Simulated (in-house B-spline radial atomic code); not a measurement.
# Np⁵⁴⁺: binding energies from hole states

How tightly is each shell of Np⁵⁴⁺ bound, and how much do the other electrons relax when one leaves?

Method: Dirac-Hartree-Fock, average of configuration, Fermi nucleus, basis-set limit. Code: in-house B-spline radial atomic code version 1.

## (1) The system

* element: neptunium (Z = 93)
* charge: +54
* electrons: 39
* configuration: [Kr] 4d3
* Hamiltonian: Dirac-Coulomb
* nucleus: Fermi, rms radius 5.744 fm

Outer shells as boxes (Hund's rule):

[Kr] 4d3
```
[Kr] core
4d [↑ ][↑ ][↑ ][  ][  ]
```

The boxes draw the filling by Hund's rule, which heavy ions in jj coupling don't follow; these runs average over all states of the configuration.

The run's settings:

```ini
Z = 93
electrons = 39.0
configuration = [Kr] 4d3
hamiltonian = dirac
method = hf
spin_polarised = False
nucleus = fermi
rms_radius = 5.743554869145866
mass_number = 237
atomic_mass = 237.04817164
speed_of_light = 137.035999084
```

This reference run was done before. Its total energy is -26646.193176 hartree, and its levels are (the highest eight at most):

```
orbital  occupation  energy (eV)  <r> (bohr)
  3p3/2           4     -7277.95      0.1515
  3d3/2           4     -6715.08      0.1307
  3d5/2           6     -6519.11      0.1359
  4s1/2           2     -3992.87      0.2896
  4p1/2           2     -3819.92      0.2849
  4p3/2           4     -3502.16      0.3106
  4d3/2         1.2     -3261.46      0.2975
  4d5/2         1.8     -3197.66      0.3046
```

## (2) The 3d3/2 hole

In configurations, a minus sign after the shell means j = l − 1/2 and a plus sign j = l + 1/2; the count of electrons follows.

Settings: those of step 1 with these lines changed.

```diff
@@ -1,4 +1,4 @@
 Z = 93
-electrons = 39.0
-configuration = [Kr] 4d3
+electrons = 38.0
+configuration = 1s2 2s2 2p6 3s2 3p6 3d-3 3d+6 4s2 4p6 4d3
 hamiltonian = dirac
```

The program writes no log. Results of the run, from its result record (rounded, main fields):

```text
{
  "status": "converged",
  "scf [iteration, energy, orbital gradient]": [
    [1, -26235.8054184, 13.4],
    [2, -26396.683647, 1.63],
    [3, -26399.15939, 0.7],
    [4, -26399.6273602, 0.302],
    [5, -26399.7338319, 0.04],
    [6, -26399.7357882, 0.000243],
    [7, -26399.7357883, 5.23e-06],
    [8, -26399.7357883, 7.77e-08]
  ],
  "energy [hartree]": {"total": -26399.7357883, "kinetic": 32983.4267956, "nuclear": -63911.1382098, "coulomb": 4871.87365476, "exact_exchange": -343.89802887},
  "breit [hartree]": {"gaunt": 41.85739, "retardation": -4.317556, "frequency_dependence": -1.069566},
  "qed [hartree]": {"self_energy": 35.55862, "uehling": -9.014933, "wichmann_kroll": 0.4858358},
  "total_with_corrections [hartree]": -26336.1992312,
  "orbitals [hartree, bohr; first row names the columns]": [
    ["name", "occ", "eps", "<r>"],
    ["1s1/2", 2.0, -4508.0001, 0.01344],
    ["2s1/2", 2.0, -945.20064, 0.05552],
    ["2p1/2", 2.0, -914.92156, 0.044935],
    ["2p3/2", 4.0, -766.27297, 0.055224],
    ["3s1/2", 2.0, -322.32876, 0.14243],
    ["3p1/2", 2.0, -308.7464, 0.13365],
    ["3p3/2", 4.0, -273.04954, 0.15082],
    ["3d3/2", 3.0, -252.86086, 0.12984],
    ["3d5/2", 6.0, -245.63095, 0.135],
    ["4s1/2", 2.0, -150.39041, 0.28739],
    ["4p1/2", 2.0, -144.06753, 0.28255],
    ["4p3/2", 4.0, -132.18273, 0.30784],
    ["4d3/2", 1.2, -123.40832, 0.29444],
    ["4d5/2", 1.8, -121.09453, 0.30108]
  ],
  "sum_r [bohr^k]": {"-1": 687.3742, "1": 6.070178, "2": 1.510939},
  "energy_minus_base [hartree]": 246.457388,
  "energy_minus_base_with_corrections [hartree]": 246.109126
}
```

Run time: 0.4 s. Hardware: 1 thread, shared host.

energy_minus_base is the energy less that of the reference run.

Radial density 4πr²n(r) and radial functions P(r) = rR(r):

| r (bohr) | 4πr²n | 3d5/2 | 4d5/2 |
| --- | --- | --- | --- |
| 0.00110 | 27.45 | 0.0001 | 0.0001 |
| 0.00158 | 42.90 | 0.0002 | 0.0002 |
| 0.00227 | 64.38 | 0.0007 | 0.0004 |
| 0.00326 | 91.24 | 0.0018 | 0.0012 |
| 0.00469 | 119.6 | 0.0051 | 0.0034 |
| 0.00673 | 140.5 | 0.0138 | 0.0092 |
| 0.00968 | 144.4 | 0.0364 | 0.0245 |
| 0.0139 | 132.8 | 0.0926 | 0.0620 |
| 0.0200 | 129.2 | 0.2245 | 0.1495 |
| 0.0287 | 155.9 | 0.5022 | 0.3306 |
| 0.0413 | 178.3 | 1.0187 | 0.6549 |
| 0.0593 | 148.4 | 1.7820 | 1.0847 |
| 0.0852 | 137.7 | 2.5578 | 1.3515 |
| 0.122 | 155.9 | 2.7915 | 0.9157 |
| 0.176 | 87.05 | 2.0778 | -0.5167 |
| 0.253 | 58.63 | 0.9100 | -1.9270 |
| 0.363 | 36.60 | 0.1922 | -1.8059 |
| 0.522 | 3.934 | 0.0144 | -0.6633 |
| 0.750 | 0.03962 | 0.0003 | -0.0773 |
| 1.08 | 1.531e-05 | 0.0000 | -0.0018 |

Clear maxima of the radial density (full grid of the record): 0.0081, 0.041, 0.12 bohr.

## (3) The 3d5/2 hole

Settings: those of step 2 with these lines changed.

```diff
@@ -2,3 +2,3 @@
 electrons = 38.0
-configuration = 1s2 2s2 2p6 3s2 3p6 3d-3 3d+6 4s2 4p6 4d3
+configuration = 1s2 2s2 2p6 3s2 3p6 3d-4 3d+5 4s2 4p6 4d3
 hamiltonian = dirac
```

Results of the run:

```text
{
  "status": "converged",
  "scf [iteration, energy, orbital gradient]": [
    [1, -26243.5274039, 13.7],
    [2, -26403.8536611, 1.64],
    [3, -26406.3356371, 0.704],
    [4, -26406.8041456, 0.303],
    [5, -26406.9105061, 0.0412],
    [6, -26406.9124836, 0.000262],
    [7, -26406.9124837, 5.28e-06],
    [8, -26406.9124837, 7.12e-08]
  ],
  "energy [hartree]": {"total": -26406.9124837, "kinetic": 33005.3561018, "nuclear": -63945.1096895, "coulomb": 4877.03746949, "exact_exchange": -344.196365516},
  "breit [hartree]": {"gaunt": 41.9715, "retardation": -4.318774, "frequency_dependence": -1.064412},
  "qed [hartree]": {"self_energy": 35.54045, "uehling": -9.014522, "wichmann_kroll": 0.4858149},
  "total_with_corrections [hartree]": -26343.2756825,
  "orbitals [hartree, bohr; first row names the columns]": [
    ["name", "occ", "eps", "<r>"],
    ["1s1/2", 2.0, -4507.6285, 0.01344],
    ["2s1/2", 2.0, -944.91789, 0.055524],
    ["2p1/2", 2.0, -914.85261, 0.044956],
    ["2p3/2", 4.0, -765.82617, 0.055219],
    ["3s1/2", 2.0, -322.23687, 0.14246],
    ["3p1/2", 2.0, -309.09891, 0.13363],
    ["3p3/2", 4.0, -272.77807, 0.15089],
    ["3d3/2", 4.0, -252.83075, 0.12997],
    ["3d5/2", 5.0, -245.47962, 0.13501],
    ["4s1/2", 2.0, -150.36743, 0.28743],
    ["4p1/2", 2.0, -144.0798, 0.28255],
    ["4p3/2", 4.0, -132.14474, 0.30791],
    ["4d3/2", 1.2, -123.47822, 0.29415],
    ["4d5/2", 1.8, -121.00912, 0.30137]
  ],
  "sum_r [bohr^k]": {"-1": 687.7395, "1": 6.066441, "2": 1.510136},
  "energy_minus_base [hartree]": 239.280693,
  "energy_minus_base_with_corrections [hartree]": 239.032675
}
```

Run time: 0.36 s. Hardware: 1 thread, shared host.

## (4) The 4s hole

Settings: those of step 3 with these lines changed.

```diff
@@ -2,3 +2,3 @@
 electrons = 38.0
-configuration = 1s2 2s2 2p6 3s2 3p6 3d-4 3d+5 4s2 4p6 4d3
+configuration = 1s2 2s2 2p6 3s2 3p6 3d10 4s1 4p6 4d3
 hamiltonian = dirac
```

Results of the run:

```text
{
  "status": "converged",
  "scf [iteration, energy, orbital gradient]": [
    [1, -26334.4640171, 13.5],
    [2, -26495.9646854, 1.74],
    [3, -26498.8439688, 0.738],
    [4, -26499.3770914, 0.314],
    [5, -26499.4946195, 0.0458],
    [6, -26499.4971423, 0.000358],
    [7, -26499.4971424, 5.06e-06],
    [8, -26499.4971424, 6.69e-08]
  ],
  "energy [hartree]": {"total": -26499.4971424, "kinetic": 33050.0565258, "nuclear": -64159.6001981, "coulomb": 4958.93818744, "exact_exchange": -348.891657525},
  "breit [hartree]": {"gaunt": 42.08675, "retardation": -4.338635, "frequency_dependence": -1.069294},
  "qed [hartree]": {"self_energy": 35.35787, "uehling": -8.9655, "wichmann_kroll": 0.4833143},
  "total_with_corrections [hartree]": -26435.9060481,
  "orbitals [hartree, bohr; first row names the columns]": [
    ["name", "occ", "eps", "<r>"],
    ["1s1/2", 2.0, -4504.568, 0.01344],
    ["2s1/2", 2.0, -941.58124, 0.055546],
    ["2p1/2", 2.0, -911.49296, 0.044961],
    ["2p3/2", 4.0, -762.65202, 0.055251],
    ["3s1/2", 2.0, -320.11383, 0.14296],
    ["3p1/2", 2.0, -306.82749, 0.13404],
    ["3p3/2", 4.0, -270.99562, 0.15135],
    ["3d3/2", 4.0, -250.41771, 0.13055],
    ["3d5/2", 6.0, -243.19368, 0.13567],
    ["4s1/2", 1.0, -149.75939, 0.28839],
    ["4p1/2", 2.0, -143.07949, 0.28385],
    ["4p3/2", 4.0, -131.29078, 0.30943],
    ["4d3/2", 1.2, -122.68583, 0.29586],
    ["4d5/2", 1.8, -120.30865, 0.30287]
  ],
  "sum_r [bohr^k]": {"-1": 690.0449, "1": 5.938534, "2": 1.451185},
  "energy_minus_base [hartree]": 146.696034,
  "energy_minus_base_with_corrections [hartree]": 146.402309
}
```

Wall time 0.36 s (1 thread, shared host).

## (5) The 4p1/2 hole

Settings: those of step 4 with these lines changed.

```diff
@@ -2,3 +2,3 @@
 electrons = 38.0
-configuration = 1s2 2s2 2p6 3s2 3p6 3d10 4s1 4p6 4d3
+configuration = 1s2 2s2 2p6 3s2 3p6 3d10 4s2 4p-1 4p+4 4d3
 hamiltonian = dirac
```

Results of the run:

```text
{
  "status": "converged",
  "scf [iteration, energy, orbital gradient]": [
    [1, -26340.5007654, 13.6],
    [2, -26502.3477236, 1.74],
    [3, -26505.2082067, 0.74],
    [4, -26505.7386023, 0.315],
    [5, -26505.8557088, 0.0456],
    [6, -26505.8582082, 0.000347],
    [7, -26505.8582084, 5.17e-06],
    [8, -26505.8582084, 6.84e-08]
  ],
  "energy [hartree]": {"total": -26505.8582084, "kinetic": 33059.2274583, "nuclear": -64171.6818215, "coulomb": 4956.20211109, "exact_exchange": -349.605956312},
  "breit [hartree]": {"gaunt": 41.98492, "retardation": -4.328779, "frequency_dependence": -1.072315},
  "qed [hartree]": {"self_energy": 35.50699, "uehling": -9.002861, "wichmann_kroll": 0.4850985},
  "total_with_corrections [hartree]": -26442.2483197,
  "orbitals [hartree, bohr; first row names the columns]": [
    ["name", "occ", "eps", "<r>"],
    ["1s1/2", 2.0, -4504.8583, 0.013439],
    ["2s1/2", 2.0, -941.77094, 0.055536],
    ["2p1/2", 2.0, -911.53822, 0.044966],
    ["2p3/2", 4.0, -762.79111, 0.055247],
    ["3s1/2", 2.0, -320.27327, 0.1428],
    ["3p1/2", 2.0, -306.77154, 0.13418],
    ["3p3/2", 4.0, -271.07552, 0.15134],
    ["3d3/2", 4.0, -250.4494, 0.13053],
    ["3d5/2", 6.0, -243.2602, 0.13566],
    ["4s1/2", 2.0, -149.43477, 0.28861],
    ["4p1/2", 1.0, -143.44883, 0.2836],
    ["4p3/2", 4.0, -131.48978, 0.30923],
    ["4d3/2", 1.2, -122.52775, 0.29594],
    ["4d5/2", 1.8, -120.38967, 0.30278]
  ],
  "sum_r [bohr^k]": {"-1": 690.1756, "1": 5.942159, "2": 1.452855},
  "energy_minus_base [hartree]": 140.334968,
  "energy_minus_base_with_corrections [hartree]": 140.060038
}
```

Run time: 0.36 s. Hardware: 1 thread, shared host.

## (6) The 4p3/2 hole

Settings: those of step 5 with these lines changed.

```diff
@@ -2,3 +2,3 @@
 electrons = 38.0
-configuration = 1s2 2s2 2p6 3s2 3p6 3d10 4s2 4p-1 4p+4 4d3
+configuration = 1s2 2s2 2p6 3s2 3p6 3d10 4s2 4p-2 4p+3 4d3
 hamiltonian = dirac
```

Results of the run:

```text
{
  "status": "converged",
  "scf [iteration, energy, orbital gradient]": [
    [1, -26352.7576815, 13.5],
    [2, -26513.9940436, 1.74],
    [3, -26516.8731565, 0.737],
    [4, -26517.4062245, 0.313],
    [5, -26517.5236134, 0.0458],
    [6, -26517.5261521, 0.00037],
    [7, -26517.5261522, 5.32e-06],
    [8, -26517.5261522, 7.78e-08]
  ],
  "energy [hartree]": {"total": -26517.5261522, "kinetic": 33103.6159851, "nuclear": -64236.5208353, "coulomb": 4965.44484789, "exact_exchange": -350.066149981},
  "breit [hartree]": {"gaunt": 42.08908, "retardation": -4.328185, "frequency_dependence": -1.049999},
  "qed [hartree]": {"self_energy": 35.50839, "uehling": -9.010766, "wichmann_kroll": 0.4855919},
  "total_with_corrections [hartree]": -26453.7953414,
  "orbitals [hartree, bohr; first row names the columns]": [
    ["name", "occ", "eps", "<r>"],
    ["1s1/2", 2.0, -4504.3296, 0.01344],
    ["2s1/2", 2.0, -941.45695, 0.055539],
    ["2p1/2", 2.0, -911.32471, 0.04496],
    ["2p3/2", 4.0, -762.43788, 0.055256],
    ["3s1/2", 2.0, -320.02595, 0.14284],
    ["3p1/2", 2.0, -306.66969, 0.13404],
    ["3p3/2", 4.0, -270.78198, 0.15156],
    ["3d3/2", 4.0, -250.2414, 0.13057],
    ["3d5/2", 6.0, -243.00246, 0.13569],
    ["4s1/2", 2.0, -149.32371, 0.28862],
    ["4p1/2", 2.0, -143.16625, 0.2839],
    ["4p3/2", 3.0, -131.42651, 0.30919],
    ["4d3/2", 1.2, -122.62841, 0.29598],
    ["4d5/2", 1.8, -120.14464, 0.303]
  ],
  "sum_r [bohr^k]": {"-1": 690.8729, "1": 5.918502, "2": 1.437041},
  "energy_minus_base [hartree]": 128.667024,
  "energy_minus_base_with_corrections [hartree]": 128.513016
}
```

It took 0.36 s on 1 thread, shared host.

## (7) The 4d hole

Settings: those of step 6 with these lines changed.

```diff
@@ -2,3 +2,3 @@
 electrons = 38.0
-configuration = 1s2 2s2 2p6 3s2 3p6 3d10 4s2 4p-2 4p+3 4d3
+configuration = 1s2 2s2 2p6 3s2 3p6 3d10 4s2 4p6 4d2
 hamiltonian = dirac
```

Results of the run:

```text
{
  "status": "converged",
  "scf [iteration, energy, orbital gradient]": [
    [1, -26362.183563, 13.3],
    [2, -26524.378674, 1.72],
    [3, -26527.1470379, 0.734],
    [4, -26527.6643378, 0.313],
    [5, -26527.7797703, 0.0448],
    [6, -26527.7821185, 0.000286],
    [7, -26527.7821186, 5.5e-06],
    [8, -26527.7821186, 8.03e-08]
  ],
  "energy [hartree]": {"total": -26527.7821186, "kinetic": 33118.0286456, "nuclear": -64258.1168119, "coulomb": 4965.00865472, "exact_exchange": -352.70260697},
  "breit [hartree]": {"gaunt": 42.16734, "retardation": -4.342764, "frequency_dependence": -1.066229},
  "qed [hartree]": {"self_energy": 35.53297, "uehling": -9.010882, "wichmann_kroll": 0.4856187},
  "total_with_corrections [hartree]": -26463.9792962,
  "orbitals [hartree, bohr; first row names the columns]": [
    ["name", "occ", "eps", "<r>"],
    ["1s1/2", 2.0, -4504.1861, 0.01344],
    ["2s1/2", 2.0, -941.55651, 0.055541],
    ["2p1/2", 2.0, -911.35926, 0.044964],
    ["2p3/2", 4.0, -762.55798, 0.055253],
    ["3s1/2", 2.0, -320.14967, 0.14281],
    ["3p1/2", 2.0, -306.76561, 0.13403],
    ["3p3/2", 4.0, -270.93271, 0.15135],
    ["3d3/2", 4.0, -250.32791, 0.13055],
    ["3d5/2", 6.0, -243.10378, 0.13568],
    ["4s1/2", 2.0, -149.54334, 0.28859],
    ["4p1/2", 2.0, -143.17308, 0.28388],
    ["4p3/2", 4.0, -131.38998, 0.30933],
    ["4d3/2", 0.8, -122.69896, 0.2959],
    ["4d5/2", 1.2, -120.32742, 0.3029]
  ],
  "sum_r [bohr^k]": {"-1": 691.1051, "1": 5.926703, "2": 1.441791},
  "energy_minus_base [hartree]": 118.411058,
  "energy_minus_base_with_corrections [hartree]": 118.329061
}
```

Run time: 0.34 s. Hardware: 1 thread, shared host.

## (8) Binding energies

| hole | ΔSCF (eV) | with Breit, QED, recoil (eV) | −ε of the parent (eV) | −ε less ΔSCF (eV) |
| --- | --- | --- | --- | --- |
| 3d3/2 | 6706.45 | 6696.97 | 6715.08 | 8.63 |
| 3d5/2 | 6511.16 | 6504.41 | 6519.11 | 7.96 |
| 4s | 3991.80 | 3983.81 | 3992.87 | 1.07 |
| 4p1/2 | 3818.71 | 3811.23 | 3819.92 | 1.21 |
| 4p3/2 | 3501.21 | 3497.02 | 3502.16 | 0.95 |
| 4d | 3222.13 | 3219.90 | - | - |

Koopmans' values overshoot, as they freeze the orbitals; relaxation lowers the cost by 8.6 eV for 3d3/2 and 0.95 eV for 4p3/2. The spin-orbit splitting of the 3d hole is 192.56 eV with those corrections. Two partly filled shells share a symmetry and can mix in the average, which may lower the energy, in these hole states: 3d3/2; 3d5/2. A dash stands where an open shell is averaged over j, so that no single parent level belongs to the hole. Values are for the free ion, measured from the vacuum level.
